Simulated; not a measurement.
**MoS2: symmetry broken, then relaxed**

The task, for MoS2: disturb the structure and relax it again.

Computed with an electronic-structure code (DFT PBE+D3(BJ), scalar-relativistic, plane waves, PAW, unless a step's input says otherwise).

4 further runs of the same task are left out: 4 set aside as unsound or not needed.

### 1 The starting structure

Symmetry: R3m, No. 160, trigonal system. Conventional cell: a = 3.153 Å, b = 3.153 Å, c = 17.990 Å, α = 90.00°, β = 90.00°, γ = 120.00°. Around Mo (site symmetry 3m) lie 6 S at 2.40 Å. S (site symmetry 3m) has 3 Mo at 2.40 Å in its first shell of neighbours.

Structure file:

```cif
data_structure
_symmetry_space_group_name_H-M 'R3m:H'
_symmetry_Int_Tables_number 160
_cell_length_a 3.1529
_cell_length_b 3.1529
_cell_length_c 17.9896
_cell_angle_alpha 90.000
_cell_angle_beta 90.000
_cell_angle_gamma 120.000
_cell_volume 154.88
loop_
_atom_site_label
_atom_site_type_symbol
_atom_site_symmetry_multiplicity
_atom_site_Wyckoff_symbol
_atom_site_fract_x
_atom_site_fract_y
_atom_site_fract_z
_atom_site_occupancy
Mo1 Mo 3 a 0.66667 0.33333 0.33332 1
S1 S 3 a 0.00000 0.00000 0.24644 1
S2 S 3 a 0.33333 0.66667 0.08694 1
```

It is built from the cell relaxed beforehand with the same method (17.21 Å³/atom).

### 2 Zero of the scan

The input, input.yaml:

```yaml
crystal:
  lattice:
    - [1.5764743774, -2.7305337186, 0.0]
    - [3.1529487549, 0.0, 0.0]
    - [1.5764743774, -0.9101779062, 11.9930699662]
  atoms:
    - { symbol: Mo, position: [0.9999913642, 0.9999913642, 2.59073e-05] }
    - { symbol: Mo, position: [0.4999913642, 0.4999913642, 0.5000259073] }
    - { symbol: S, position: [0.6232204368, 0.6232204368, 0.1303386896] }
    - { symbol: S, position: [0.1232204368, 0.1232204368, 0.6303386896] }
    - { symbol: S, position: [0.710138199, 0.710138199, 0.8695854031] }
    - { symbol: S, position: [0.210138199, 0.210138199, 0.3695854031] }
basis:
  ecutwfc: 420
kpoints:
  mp_grid: { grid: [12, 12, 10] }
hamiltonian:
  xc: pbe
  dispersion: d3bj
scf:
  occupations: { method: gaussian, width: 0.05 }
output:
  forces: true
  stress: true
  eigenvalues: true
  write_density: true
  write_potential: true
  elf: true
  volumetric_format: npy
```

Run with:

```console
dft run input.yaml --threads 2 --pin off --max-ram 5120MiB --backend cpu --events-out ev --progress --plain --runs-dir out
```

What it wrote:

```text
Warning: crystal.symmetry: narrowed to the stabiliser of the k-point mesh — unitary ops 12 → 4; excluded 8 operations that carry a point of the 12×12×10 mesh (shift [0, 0, 0]) off the mesh (the run samples exactly the mesh kpoints.mp_grid names, as under crystal.symmetry.detect: false, and its converged state has the mesh's symmetry, not the crystal's; ε∞, the Born charges and the force constants of a linear response (`dielectric:` by the response, `phonons.method: dfpt`) are averaged over those of the crystal's operations that the state keeps within a tolerance, where `mesh_tensors`, `unaveraged_element` or `gamma_mean_max_change_ev_ang2` stands beside them; a row that `dielectric.field_direction` solves alone is averaged likewise, with nothing beside; a Γ-centred mesh of equal divisions is mapped onto itself by every operation and keeps the whole group, as does a half-shifted one under kpoints.further_shifts: images)
Warning: RAYON_NUM_THREADS=2 ignored (pool sized by the plan → 2); use --threads N
Engine: dft, x86_64-unknown-linux-gnu
Pseudopotentials: kind: paw
Pseudopotential: Mo, paw, valence charge 14, recommended cutoff 420 eV (normal), Mo.paw
Pseudopotential: S, paw, valence charge 6, recommended cutoff 420 eV (normal), S.paw
Functional definition: PBE
  parameter kappa = 0.804
  parameter beta = 0.06672455060314922
  exchange = pbe_x(kappa = kappa, mu = beta*pi^2/3)
  correlation = pbe_c(beta = beta)
Crystal: 6 atoms, lattice volume = 103.251 Å³
Basis set: ecut = 420 eV, 1991 PW (Γ), exchange–correlation on 48×48×180 points (8 copies of the dense FFT grid, shifted against one another)
Bands: 32, of which v1, the nominal top of the filled ones, is band 26 counted from 1 (25 counted from 0)
Symmetry: 4 space group operations
k-points: 398 of 1440 (time reversal used)
Non-local potential: Mo, projectors of the file, l = 0: 3, l = 1: 2, l = 2: 2, l = 3: 1
Non-local potential: S, projectors of the file, l = 0: 2, l = 1: 2, l = 2: 2
PAW form: soft (Blöchl's): semilocal exchange-correlation on the pseudo side does not see the compensation charge
PAW one-centre angular grid: Mo, 590 points (default); XC on 64 Gauss nodes
PAW one-centre angular grid: S, 110 points (default); XC on 64 Gauss nodes
Initial density: superposition of atomic densities (neutral atoms: chi_scale 0, normalization atom), corrected by the library's trained network
Initial wavefunctions: pseudopotential atomic-orbital guess
Functional: x = pbe(κ = 0.804, μ = 0.2195149727645171), c = pbe(β = 0.06672455060314922)
SCF iter   1: F=—  HF=-13528.087896 eV  |F-HF|=—  |Δ(HF+E_count)|=         —  Δρ=5.63e-3  dr2=1.01e-2  ethr=1.77e-3  ⟨swp⟩=6.7  Hψ=55821  notcnv=0
preconditioner: auto → Resta (q_TF=auto, 2.434 Å⁻¹)  ε∞=8.8  [insulator: Δε(μ)=0.796 eV  Ē_g=7.837 eV  σ=0.050 eV  W_gap=1.00  n_scr=26 (ndim 8)  ℏωp=21.9 eV  f_vac=0.008  D(μ)=0.00/eV (n_scr^D=0)  ε∞_Penn≈8.8]
SCF iter   2: F=—  HF=-13528.096063 eV  |F-HF|=—  |Δ(HF+E_count)|=   8.17e-3  Δρ=3.21e-3  dr2=2.99e-3  ethr=1.93e-5  ⟨swp⟩=2.2  Hψ=24285  notcnv=0  defer=3
SCF iter   3: F=—  HF=-13528.100855 eV  |F-HF|=—  |Δ(HF+E_count)|=   4.79e-3  Δρ=2.12e-4  dr2=6.48e-5  ethr=5.75e-6  ⟨swp⟩=2.0  Hψ=18177  notcnv=0  defer=3
SCF iter   4: F=—  HF=-13528.100889 eV  |F-HF|=—  |Δ(HF+E_count)|=   3.47e-5  Δρ=7.68e-5  dr2=7.44e-6  ethr=1.25e-7  ⟨swp⟩=2.7  Hψ=22446  notcnv=0  defer=3
SCF iter   5: F=—  HF=-13528.100893 eV  |F-HF|=—  |Δ(HF+E_count)|=   3.85e-6  Δρ=1.27e-5  dr2=1.21e-7  ethr=1.43e-8  ⟨swp⟩=2.0  Hψ=17573  notcnv=0  defer=3
SCF iter   6: F=-13528.100893 eV  HF=-13528.100893 eV  |F-HF|=4.02e-9  |Δ(HF+E_count)|=   1.01e-7  Δρ=3.03e-6  dr2=9.11e-9  ethr=1.92e-10  ⟨swp⟩=11.9  Hψ=89501  notcnv=0
SCF 1 converged in 6 iterations: F = -13528.100893 eV  dr2 = 9.11e-9
SCF converged after 6 iterations
Free energy (F): -13528.100893 eV
Harris-Foulkes:  -13528.100893 eV  (|F-HF|=4.02e-9)
Internal energy: -13528.100893 eV  (E = F + TS)
E sigma→0 (E₀):  -13528.100893 eV
Fermi energy:    12.029983 eV
--- Per-component energies (eV) ---
  E_band       = -281.732367
  E_kinetic    = 1314.503332
  E_local      = -3701.940498  (includes V_loc(G=0)·N_el)
  E_nonlocal   = 398.602913
  E_hartree    = 1412.731834
  E_xc         = -758.087110
  E_vxc        = -811.507610  (∫ρ·V_xc dr)
  E_paw        = -8803.195809  (= ΣΔE_a)
  E_vpaw       = -306.852869  (= ΣTr[D̂ρ^β])
  E_aug_tail   = 0.000079  (compensation charges beyond the density's cutoff)
  E_ewald      = -3388.073390
  E_disp       = -2.642245  (pairwise vdW)
  E_smearing   = -0.000000  (= −TS)
  E_closure    = 0.000000  (closes the sum)
  Σ components = -13528.100893   (vs F -13528.100893, Δ=0.00e0)
--- Forces (eV/Å), atoms counted from 1 ---
  atom   1  Mo    -0.00000014     0.00000008     0.00010338
  atom   2  Mo    -0.00000014     0.00000008     0.00010338
  atom   3  S      0.00000013    -0.00000008    -0.00075792
  atom   4  S      0.00000013    -0.00000008    -0.00075792
  atom   5  S      0.00000003    -0.00000001     0.00065665
  atom   6  S      0.00000003    -0.00000001     0.00065665
  max |Σ_I F_I| component: 4.23e-6 eV/Å
--- Stress (GPa, compression-positive) ---
        0.016916       0.000001      -0.000003
        0.000001       0.016917       0.000002
       -0.000003       0.000002       0.000866
  P = ⅓ Tr σ = 0.0116 GPa (0.116 kbar)
--- Band table (eV; the first three rows and the last of 398) ---
  k-point 0: bands = ["-49.9839", "-49.9839", "-24.1460", "-24.1459", "-23.9024", "-23.9024", "-23.9024", "-23.9024", "-3.5794", "-3.2055", "-2.3843", "-1.7785", "4.4612", "5.7310", "7.8393", "8.2224", "8.2224", "8.2458", "8.2458", "9.3377", "9.3377", "9.3827", "9.3827", "10.2800", "10.5467", "11.6374", "13.5790", "13.5790", "13.7127", "13.7127", "13.8089", "13.8089"]
  k-point 1: bands = ["-49.9839", "-49.9839", "-24.1460", "-24.1459", "-23.9024", "-23.9024", "-23.9024", "-23.9024", "-3.5730", "-3.2203", "-2.3643", "-1.7910", "4.4843", "5.6816", "7.9012", "8.2229", "8.2229", "8.2452", "8.2452", "9.3388", "9.3388", "9.3816", "9.3816", "10.1104", "10.6915", "11.6270", "13.5813", "13.5813", "13.7056", "13.7056", "13.8173", "13.8173"]
  k-point 2: bands = ["-49.9839", "-49.9839", "-24.1460", "-24.1459", "-23.9024", "-23.9024", "-23.9024", "-23.9024", "-3.5540", "-3.2599", "-2.3094", "-1.8278", "4.5525", "5.5502", "8.0703", "8.2246", "8.2246", "8.2435", "8.2435", "9.3420", "9.3420", "9.3784", "9.3784", "9.8345", "10.8941", "11.5956", "13.5879", "13.5879", "13.6891", "13.6891", "13.8376", "13.8376"]
  k-point 397: bands = ["-49.9414", "-49.9414", "-24.3117", "-24.3117", "-24.0623", "-24.0623", "-23.9970", "-23.9970", "-1.4585", "-1.4585", "-1.2539", "-1.2539", "4.8866", "4.8866", "5.8448", "5.8448", "6.6943", "6.6943", "7.6442", "7.6442", "8.8731", "8.8731", "9.8892", "9.8892", "10.1830", "10.1830", "13.1825", "13.1825", "13.6977", "13.6977", "14.7691", "14.7691"]
```

Run time: 30 s. Hardware: 2 threads of Intel Xeon 6975P-C (Granite Rapids), shared host; peak memory 1.1 GiB.

Density in a lattice plane of the grid's cell (edges 3.15 and 12.13 Å, at 0.123 of the third edge), which holds S.

Values in e/Å³, 12 rows by 6 columns:
```
0.57 0.34 0.25 0.25 0.26 0.39
0.09 0.10 0.16 0.24 0.19 0.11
0.11 0.10 0.06 0.04 0.04 0.07
1.15 1.11 0.73 0.17 0.13 0.53
1.03 1.05 0.91 0.36 0.23 0.47
0.26 0.25 0.26 0.34 0.52 0.39
0.69 1.07 1.04 0.54 0.21 0.25
0.45 1.07 1.12 0.64 0.15 0.11
0.04 0.08 0.10 0.07 0.04 0.03
0.12 0.09 0.09 0.09 0.11 0.14
0.43 0.23 0.18 0.19 0.26 0.48
6.08 1.86 0.27 0.22 1.00 5.28
```
Columns run along the first of these edges and rows up along the second, over one cell in 6 and 12 even steps from the bottom left corner. Atoms in the plane (fractional): S at (0.12, 0.63).

ELF in the same plane.

Values, 12 rows by 6 columns:
```
0.26 0.15 0.31 0.45 0.25 0.16
0.09 0.10 0.35 0.61 0.45 0.13
0.37 0.32 0.08 0.04 0.04 0.11
0.80 0.74 0.86 0.36 0.19 0.82
0.77 0.57 0.80 0.47 0.15 0.61
0.20 0.19 0.20 0.18 0.27 0.20
0.78 0.68 0.72 0.72 0.21 0.31
0.79 0.82 0.80 0.84 0.31 0.16
0.05 0.21 0.31 0.16 0.03 0.02
0.17 0.09 0.14 0.09 0.13 0.30
0.19 0.14 0.26 0.23 0.14 0.22
0.69 0.60 0.25 0.31 0.43 0.74
```
Columns run along the first of these edges and rows up along the second, over one cell in 6 and 12 even steps from the bottom left corner. Atoms in the plane (fractional): S at (0.12, 0.63).

Both are smooth fields of the valence electrons: close to the nuclei they are not physical.

The highest ELF values outside the cores: 0.95 beside S, off the lines to its neighbours, 0.9 Å from S; 0.86 on the S–Mo line, 0.8 Å from S; 0.86 in the shell around S, 0.8 Å from S.

The cell is repeated 2 times, 6 atoms in all. The reference gives a free energy of -13528.1009 eV, pressure 0.01 GPa, largest force 0.001 eV/Å and gap on the mesh 0.79 eV.

### 3 Changed: mp_grid.shift [0.5, 0.5, 0.5], pseudopotentials.kind paw, pseudopotentials.source jth

input.yaml, as its differences from that of step 2:

```diff
@@ -15,3 +15,3 @@
 kpoints:
-  mp_grid: { grid: [12, 12, 10] }
+  mp_grid: { grid: [12, 12, 10], shift: [0.5, 0.5, 0.5] }
 hamiltonian:
@@ -19,2 +19,3 @@
   dispersion: d3bj
+  pseudopotentials: { kind: paw, source: jth }
 scf:
@@ -23,7 +24,3 @@
   forces: true
+  eigenvalues: true
   stress: true
-  eigenvalues: true
-  write_density: true
-  write_potential: true
-  elf: true
-  volumetric_format: npy
```

Run with:

```console
dft run input.yaml --threads 2 --pin off --max-ram 5120MiB --backend cpu --events-out ev --progress --plain --runs-dir out
```

What it wrote, shortened:

```text
Warning: basis.ecutwfc = 420 eV is below the records' recommended 1800 eV, and the density's cutoff is lower with it unless basis.ecutrho_ratio is high enough to keep the records' density cutoff: compare with a run at a higher cutoff
Warning: <dir> the checks of this Mo dataset prove no rule for summing its radial tables, as where they were carried onto another mesh than they were made on, and Gregory's rule is taken, under which a leading mesh point left out moves its sums only by what lay on the interval it spanned. [...]
Warning: <dir> the checks of this S dataset prove no rule for summing its radial tables, as where they were carried onto another mesh than they were made on, and Gregory's rule is taken, under which a leading mesh point left out moves its sums only by what lay on the interval it spanned. [...]
Warning: crystal.symmetry: narrowed to the stabiliser of the k-point mesh — unitary ops 12 → 4; excluded 8 operations that carry a point of the 12×12×10 mesh (shift [0.5, 0.5, 0.5]) off the mesh (the run samples exactly the mesh kpoints.mp_grid names, as under crystal.symmetry.detect: [...]
Warning: RAYON_NUM_THREADS=2 ignored (pool sized by the plan → 2); use --threads N
[...]
SCF iter   1: F=—  HF=-13519.703663 eV  |F-HF|=—  |Δ(HF+E_count)|=         —  Δρ=6.68e-2  dr2=5.71e0  ethr=3.10e-3  ⟨swp⟩=11.9  Hψ=90654  notcnv=0
[...]
SCF iter   8: F=-13518.012068 eV  HF=-13518.012067 eV  |F-HF|=9.69e-8  |Δ(HF+E_count)|=   2.87e-6  Δρ=8.05e-6  dr2=7.66e-8  ethr=1.92e-10  ⟨swp⟩=16.9  Hψ=83379  notcnv=0
[...]
SCF converged after 8 iterations
Free energy (F): -13518.012068 eV
[...]
E sigma→0 (E₀):  -13518.012068 eV
Fermi energy:    12.007326 eV
[...]
--- Forces (eV/Å), atoms counted from 1 ---
  atom   1  Mo     0.00001523    -0.00000879     0.00005250
  atom   2  Mo     0.00001523    -0.00000879     0.00005250
  atom   3  S     -0.00000932     0.00000538     0.02062485
  atom   4  S     -0.00000932     0.00000538     0.02062485
  atom   5  S     -0.00000621     0.00000359    -0.02066536
  atom   6  S     -0.00000621     0.00000359    -0.02066536
[...]
--- Stress (GPa, compression-positive) ---
        0.306989       0.000350      -0.000019
        0.000350       0.307394       0.000011
       -0.000019       0.000011       0.252556
  P = ⅓ Tr σ = 0.2890 GPa (2.890 kbar)
--- Band table (eV; the first three rows and the last of 390) ---
[...]
```

It took 28 s on 2 threads of Intel Xeon 6975P-C (Granite Rapids), shared host; peak memory 1.1 GiB.

```
    run     ending   energy change  pressure (GPa)  gap (eV)  force (eV/Å)  cycles  time
 step 2  converged               -             0.0      0.79          0.00       6  30 s
variant  converged  not comparable             0.3      0.84          0.02       8  28 s
```

Total energies don't compare across a change of potentials; the gap on the mesh goes from 0.79 to 0.84 eV. The k-point mesh changed too. The cutoff is far under what these potentials recommend, so these values carry a basis error that can be large.

### 4 The disturbance

All S atoms moved 0.5 Å in one direction. Displacements in the unstrained cell, with the mean shift removed:

```
atom  ux (Å)  uy (Å)  uz (Å)
 Mo1   0.094  -0.129  -0.292
 Mo2   0.094  -0.129  -0.292
  S3  -0.047   0.065   0.146
  S4  -0.047   0.065   0.146
  S5  -0.047   0.065   0.146
  S6  -0.047   0.065   0.146
```

### 5 The disturbed cell, one point

The input, input.yaml:

```yaml
crystal:
  lattice:
    - [1.5764743774, -2.7305337186, 0.0]
    - [3.1529487549, 0.0, 0.0]
    - [1.5764743774, -0.9101779062, 11.9930699662]
  atoms:
    - { symbol: Mo, position: [1.0554266128, 1.0143427897, -0.0243628448] }
    - { symbol: Mo, position: [0.5554266128, 0.5143427897, 0.4756371552] }
    - { symbol: S, position: [0.5955028125, 0.6160447241, 0.1425330656] }
    - { symbol: S, position: [0.0955028125, 0.1160447241, 0.6425330656] }
    - { symbol: S, position: [0.6824205747, 0.7029624862, 0.8817797791] }
    - { symbol: S, position: [0.1824205747, 0.2029624862, 0.3817797791] }
basis:
  ecutwfc: 420
kpoints:
  mp_grid: { grid: [12, 12, 10] }
hamiltonian:
  xc: pbe
  dispersion: d3bj
scf:
  occupations: { method: gaussian, width: 0.05 }
output:
  forces: true
  stress: true
  eigenvalues: true
  write_density: true
  write_potential: true
  elf: true
  volumetric_format: npy
```

Run with:

```console
dft run input.yaml --threads 2 --pin off --max-ram 5120MiB --backend cpu --events-out ev --progress --plain --runs-dir out
```

What it wrote, shortened:

```text
Warning: RAYON_NUM_THREADS=2 ignored (pool sized by the plan → 2); use --threads N
[...]
[... 4 set-up lines as earlier in the session ...]
[...]
Crystal: 6 atoms, lattice volume = 103.251 Å³
[...]
  atom   3  S      0.45592972    -0.44780148    -2.27625133
  atom   4  S      0.45592972    -0.44780148    -2.27625133
  atom   5  S      2.06847740    -5.10976327    -8.32285598
  atom   6  S      2.06847740    -5.10976327    -8.32285598
[...]
--- Stress (GPa, compression-positive) ---
       10.773459       9.361618      -3.851260
        9.361618      36.077696      14.489697
       -3.851260      14.489698      13.567756
  P = ⅓ Tr σ = 20.1396 GPa (201.396 kbar)
--- Band table (eV; the first three rows and the last of 724) ---
[...]
```

Wall time 57 s (2 threads of Intel Xeon 6975P-C (Granite Rapids), shared host); peak memory 1.8 GiB.

Density in a lattice plane of the grid's cell (edges 3.15 and 12.13 Å, at 0.055 of the third edge), which holds Mo and S.

Ten even steps from ' ' (0.03 e/Å³) to '@' (6.45 e/Å³):
```
@@**..    ==
....        
            
            
            
....        
..  ..      
......      
            
            
  ....      
........    
  ....      
            
            
            
            
            
..          
@@++      ++
```
Columns run along the first of these edges and rows up along the second, over one cell in 6 and 20 even steps from the bottom left corner. Atoms in the plane (fractional): Mo at (0.01, 0.98), S at (0.12, 0.64).

ELF in the same plane.

Values, 12 rows by 6 columns:
```
0.62 0.47 0.33 0.58 0.41 0.30
0.14 0.17 0.46 0.65 0.58 0.30
0.53 0.53 0.21 0.05 0.05 0.20
0.69 0.42 0.85 0.55 0.18 0.81
0.80 0.76 0.78 0.53 0.14 0.51
0.25 0.22 0.21 0.25 0.21 0.19
0.72 0.69 0.70 0.73 0.29 0.25
0.61 0.85 0.86 0.80 0.28 0.08
0.03 0.06 0.09 0.06 0.03 0.03
0.12 0.16 0.38 0.29 0.13 0.16
0.15 0.20 0.36 0.36 0.21 0.14
0.57 0.73 0.23 0.28 0.24 0.73
```
Columns run along the first of these edges and rows up along the second, over one cell in 6 and 12 even steps from the bottom left corner. Atoms in the plane (fractional): Mo at (0.01, 0.98), S at (0.12, 0.64).

Both are smooth fields of the valence electrons: close to the nuclei they are not physical.

Outside the cores ELF peaks at 0.92 beside S, off the lines to its neighbours, 0.9 Å from S; 0.86 on the S–Mo line, 0.8 Å from S; 0.86 in the shell around S, 0.8 Å from S.

(Continued in part 2 of 3.)
